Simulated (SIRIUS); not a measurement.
Crystal: CSO.

```
S O C
1.0
     3.29399    1.90179    2.02352
    -3.29399    1.90179    2.02352
     0.00000   -3.80357    2.02352
S O C
1 1 1
Direct
  0.54100 0.54100 0.54100
  0.99149 0.99149 0.99149
  0.79770 0.79770 0.79770
```

The cell comes from a database or a generator and needn't be the stable form of this composition.

| Item | Value |
| --- | --- |
| Program | SIRIUS 7.10.0 |
| Task | single point |
| Functional | PBE |
| Potentials or basis | PseudoDojo 0.4.1 PBE standard (scalar relativistic) |
| Cutoff | 1152 eV |
| Density cutoff | 4606 eV |
| k mesh | 7 × 7 × 7 |
| Occupations | fermi-dirac, width 0.05 eV |
| Spin | no spin polarisation |

On this cell: pressure -0.2 GPa; largest force 1.088 eV/Å; band gap on the k mesh 4.92 eV.

The same run follows on a disturbed copy (atoms moved at random, drawn with an rms of 0.05 Å):

```xyz
3
Lattice="3.2940 1.9018 2.0235 -3.2940 1.9018 2.0235 0.0000 -3.8036 2.0235" Properties=species:S:1:pos:R:3 pbc="T T T"
S    -0.0152    0.0030    3.2736
O    -0.0321   -0.0177    6.0385
C    -0.0124    0.0357    4.8713
```

**Question.** What does the disturbed cell give?

**Answer.** The energy moves by +9.3 meV/atom; pressure -1.6 GPa; largest force 1.393 eV/Å; band gap on the k mesh 4.68 eV.

Forces on the atoms (eV/Å):
```
S    0.043  0.181  1.380
O    0.065  0.221 -0.377
C   -0.108 -0.403 -1.003
```

Stress tensor (GPa, compression positive):
```
 0.29 -0.01  0.01
-0.01  0.25 -0.05
 0.01 -0.05 -5.32
```

Of two timed runs behind this (PBE single point; inputs of 3 atoms), the shorter needed 2.4 min of wall time and the longer 9.1 min, on one thread of Arm Neoverse V1. The hosts were shared with other jobs, which can slow a run.
